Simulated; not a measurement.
# GaLi− (doublet): one geometry, many settings at distance Ga1–Li2 = 2.567 Å

What do other methods and options give for GaLi− (doublet) at this geometry, and how long do they take?

The runs use an electronic-structure code, Gaussian basis; the settings change from run to run.

30 further runs of the same task are left out: 12 for a known fault of the program, 14 that didn't finish, 4 set aside as unsound or not needed.

## (1) The system

The geometry derives from a PBE0/def2-TZVPD stationary point (not a proven minimum). One bond is set to the value named and the two fragments are kept rigid. No spin-orbit coupling is included. 

2 atoms, charge -1, spin multiplicity 2.

Atoms are counted from 1 here; the program's logs count them from 0.

No contacts short enough for the rule that draws bonds.

## (2) MP2 on ROHF/STO-3G

in.yaml

```yaml
crystal:
  periodic: [false, false, false]
  atoms:
    - {symbol: Ga, position_ang: [0.000000, 0.000000, 0.000000]}
    - {symbol: Li, position_ang: [0.000000, 0.000000, 2.567000]}
basis:
  gaussian: {orbitals: STO-3G}
total_charge: -1
magnetization: {spin_polarized: false, initial_magnetization: 1}
correlation: {method: mp2, electrons: all}
accuracy: high
scf: {lower_state_search: full}
output: {forces: true}
```

The run is started by

```sh
dft run in.yaml --threads 1 --pin off --events-out ev --progress --plain --max-ram 2393MiB
```

Standard output, cut to the lines that bear on the results:

```text
Functional definition: HF
  name "HF"
  cite "Fock, Z. Phys. 61, 126 (1930) doi:10.1007/BF01340294"
  parent pbe
[...]
290 factors; integrals over basis functions are off by at most 4.7e-9 eV
[...]
mean field -51924.24611964 eV, -1908.1808493786 hartree, gradient 2.2e-8 eV, S^2 0.750000; 25 other end points of the search recorded, 0 dependent functions left out
[...]
unrestricted determinant -51925.85220005 eV, -1908.2398717451 hartree, S^2 2.5232
reference -51924.24611964 eV, -1908.1808493786 hartree; 18, 17 occupied and 5, 6 virtual orbitals, 290 factors
second order -1.21227392 eV of doubles, -0.00157338 eV of singles
[...]
WARN: the method's energy lies above the unrestricted determinant's, so it is not that of the lowest state
Total energy: -51925.45996694 eV, -1908.2254574443 hartree
Atom 0 at     0.000000     0.000000     0.000000 Å, force    -0.000000     0.000000     0.703371 eV/Å
Atom 1 at     0.000000     0.000000     2.567000 Å, force     0.000000    -0.000000    -0.703371 eV/Å
Dipole moment:     0.000000     0.000000    -1.008063 e Å
```

Run time: 2.3 s. Hardware: 1 thread of Arm Neoverse V2, shared host.

The report marks this result as in doubt.

## (3) CASSCF(1,8)/6-31G*

in.yaml

```yaml
crystal:
  periodic: [false, false, false]
  atoms:
    - {symbol: Ga, position_ang: [0.000000, 0.000000, 0.000000]}
    - {symbol: Li, position_ang: [0.000000, 0.000000, 2.567000]}
basis:
  gaussian: {orbitals: "6-31G*"}
total_charge: -1
magnetization: {spin_polarized: false, initial_magnetization: 1}
correlation: {active_space: {window: {electrons: 1, orbitals: 8}}}
```

The command is unchanged.

Standard output, cut to the lines that bear on the results:

```text
Functional definition: HF
  name "HF"
  cite "Fock, Z. Phys. 61, 126 (1930) doi:10.1007/BF01340294"
  parent pbe
[...]
452 factors; integrals over basis functions are off by at most 8.6e-4 eV
[...]
mean field -52527.93093821 eV, -1930.3658572687 hartree, gradient 7.3e-6 eV, S^2 0.750000; 12 other end points of the search recorded, 0 dependent functions left out
reference -52527.93093821 eV, -1930.3658572687 hartree; 18, 17 occupied and 32, 33 virtual orbitals, 452 factors
state -52527.93093821 eV, -1930.3658572687 hartree
Total energy: -52527.93093821 eV, -1930.3658572687 hartree
```

Run time: 4.8 s. Hardware: 1 thread of Arm Neoverse V2, shared host.

From the report: 8 determinants; active occupations 1.00, 0.00, 0.00, 0.00, 0.00, 0.00, 0.00, 0.00. With so small a space the active step adds no correlation: the energy is the mean field's.

## (4) CCSD on UHF/cc-pVDZ

in.yaml

```yaml
crystal:
  periodic: [false, false, false]
  atoms:
    - {symbol: Ga, position_ang: [0.000000, 0.000000, 0.000000]}
    - {symbol: Li, position_ang: [0.000000, 0.000000, 2.567000]}
basis:
  gaussian: {orbitals: cc-pVDZ}
total_charge: -1
magnetization: {spin_polarized: true, initial_magnetization: 1}
correlation: {method: ccsd, electrons: all}
scf: {lower_state_search: full}
```

The command is unchanged.

Standard output, cut to the lines that bear on the results:

```text
Functional definition: HF
  name "HF"
  cite "Fock, Z. Phys. 61, 126 (1930) doi:10.1007/BF01340294"
  parent pbe
[...]
454 factors; integrals over basis functions are off by at most 7.2e-4 eV
[...]
mean field -52535.61244724 eV, -1930.6481475190 hartree, gradient 2.3e-6 eV, S^2 1.656758; 36 other end points of the search recorded, 0 dependent functions left out
determinant -52535.61244724 eV, -1930.6481475190 hartree, with singles and doubles -52538.00055794 eV, -1930.7359089685 hartree
determinant -52535.40909311 eV, -1930.6406743926 hartree, with singles and doubles -52537.84089349 eV, -1930.7300414080 hartree
determinant -52535.40908407 eV, -1930.6406740604 hartree, with singles and doubles -52537.84266299 eV, -1930.7301064360 hartree
determinant -52535.16460694 eV, -1930.6316896916 hartree, with singles and doubles -52537.43263457 eV, -1930.7150381695 hartree
[...]
determinant -52535.61244724 eV, -1930.6481475190 hartree, with singles and doubles -52538.01996062 eV, -1930.7366220040 hartree
determinant -52535.40909311 eV, -1930.6406743926 hartree, with singles and doubles -52537.88646844 eV, -1930.7317162566 hartree
determinant -52535.40908407 eV, -1930.6406740604 hartree, with singles and doubles -52537.88738404 eV, -1930.7317499045 hartree
determinant -52535.09701631 eV, -1930.6292057816 hartree, with singles and doubles -52537.59597008 eV, -1930.7210406388 hartree
determinant -52534.82151705 eV, -1930.6190813706 hartree, with singles and doubles -52537.96733849 eV, -1930.7346881761 hartree
determinant -52534.82151705 eV, -1930.6190813706 hartree, with singles and doubles -52537.98106709 eV, -1930.7351926928 hartree
reference -52535.61244724 eV, -1930.6481475190 hartree; 18, 17 occupied and 23, 24 virtual orbitals, 454 factors
second order -1.87439601 eV of doubles, -0.00000000 eV of singles
cycle   1  -2.40751610 eV  change   -2.7e-6 eV  update   4.3e-6
Total energy: -52538.01996334 eV, -1930.7366221039 hartree
```

Run time: 51 s. Hardware: 1 thread of Arm Neoverse V2, shared host.

From the report: ⟨S²⟩ of the determinant 1.657 (pure doublet: 0.75); correlation -2.4075 eV; T1 0.028; largest double amplitude 0.15. The determinant is far from a pure spin state, so its energy mixes those of several spin states (harmless only where they are near-degenerate, as at dissociation).

## (5) NEVPT2(3,8)/def2-mTZVP

in.yaml

```yaml
crystal:
  periodic: [false, false, false]
  atoms:
    - {symbol: Ga, position_ang: [0.000000, 0.000000, 0.000000]}
    - {symbol: Li, position_ang: [0.000000, 0.000000, 2.567000]}
basis:
  gaussian: {orbitals: def2-mTZVP, fitting: {mean_field: def2-universal-jkfit}}
total_charge: -1
magnetization: {spin_polarized: false, initial_magnetization: 1}
correlation: {method: sc_nevpt2, electrons: outside_noble_gas, active_space: {window: {electrons: 3, orbitals: 8}}}
scf: {lower_state_search: off}
```

Same command.

Standard output, cut to the lines that bear on the results:

```text
Functional definition: HF
  name "HF"
  cite "Fock, Z. Phys. 61, 126 (1930) doi:10.1007/BF01340294"
  parent pbe
[...]
317 factors; integrals over basis functions are off by at most 1.2e0 eV
[...]
mean field -52535.43764404 eV, -1930.6417236197 hartree, gradient 1.1e-6 eV, S^2 0.750000; 0 other end points of the search recorded, 0 dependent functions left out
reference -52535.43764404 eV, -1930.6417236197 hartree; 18, 17 occupied and 26, 27 virtual orbitals, 317 factors
state -52536.38566894 eV, -1930.6765628925 hartree
state -52536.38566894 eV, -1930.6765628925 hartree; corrected -52537.50511121 eV, -1930.7177016371 hartree
Total energy: -52537.50511121 eV, -1930.7177016371 hartree
Checks for a lower state left out: stability, starts, cluster_reference, orbital_swaps, neighbouring_geometries, increment
```

It took 1.4 s on 1 thread of Arm Neoverse V2, shared host.

From the report: 112 determinants; active occupations 1.66, 0.99, 0.30, 0.02, 0.01, 0.01, 0.00, 0.00.

## (6) MP2 on UHF/6-31G*

in.yaml

```yaml
crystal:
  periodic: [false, false, false]
  atoms:
    - {symbol: Ga, position_ang: [0.000000, 0.000000, 0.000000]}
    - {symbol: Li, position_ang: [0.000000, 0.000000, 2.567000]}
basis:
  gaussian: {orbitals: "6-31G*"}
total_charge: -1
magnetization: {spin_polarized: true, initial_magnetization: 1}
correlation: {method: mp2, electrons: valence}
```

Same command.

Standard output, cut to the lines that bear on the results:

```text
Functional definition: HF
  name "HF"
  cite "Fock, Z. Phys. 61, 126 (1930) doi:10.1007/BF01340294"
  parent pbe
[...]
452 factors; integrals over basis functions are off by at most 8.6e-4 eV
[...]
mean field -52528.76806783 eV, -1930.3966212151 hartree, gradient 3.5e-6 eV, S^2 1.653711; 20 other end points of the search recorded, 0 dependent functions left out
9 core orbitals not correlated: weight in the atoms' cores, before any rotation towards them, 1.000 or more for the frozen orbitals, at most 0.000 for the correlated occupied ones
reference -52528.76806783 eV, -1930.3966212151 hartree; 9, 8 occupied and 32, 33 virtual orbitals, 452 factors
second order -6.36021434 eV of doubles, -0.00000000 eV of singles
Total energy: -52535.12828218 eV, -1930.6303547811 hartree
```

Run time: 4.3 s. Hardware: 1 thread of Arm Neoverse V2, shared host.

From the report: ⟨S²⟩ of the determinant 1.654 (pure doublet: 0.75). The determinant is far from a pure spin state, so its energy mixes those of several spin states (harmless only where they are near-degenerate, as at dissociation).

## (7) The runs in one table

 † marks a result that the program doubts.

```
                 level         correlated  functions  energy (eV)   time
  MP2 on ROHF/STO-3G †                all         23  -51925.4600  2.3 s
    CASSCF(1,8)/6-31G*                            50  -52527.9309  4.8 s
   CCSD on UHF/cc-pVDZ                all         41  -52538.0200   51 s
NEVPT2(3,8)/def2-mTZVP  outside noble gas         44  -52537.5051  1.4 s
     MP2 on UHF/6-31G*            valence         50  -52535.1283  4.3 s
```

## (8) Results

| quantity | value |
| --- | --- |
| runs | 5 |
| quickest | NEVPT2(3,8)/def2-mTZVP, 1.4 s |
| slowest | CCSD on UHF/cc-pVDZ, 51 s |

Total energies in different bases, with other cores or another treatment of relativity can't be set against each other. CCSD on UHF/cc-pVDZ took 35 times as long as NEVPT2(3,8)/def2-mTZVP; the jobs differ in more than the method.
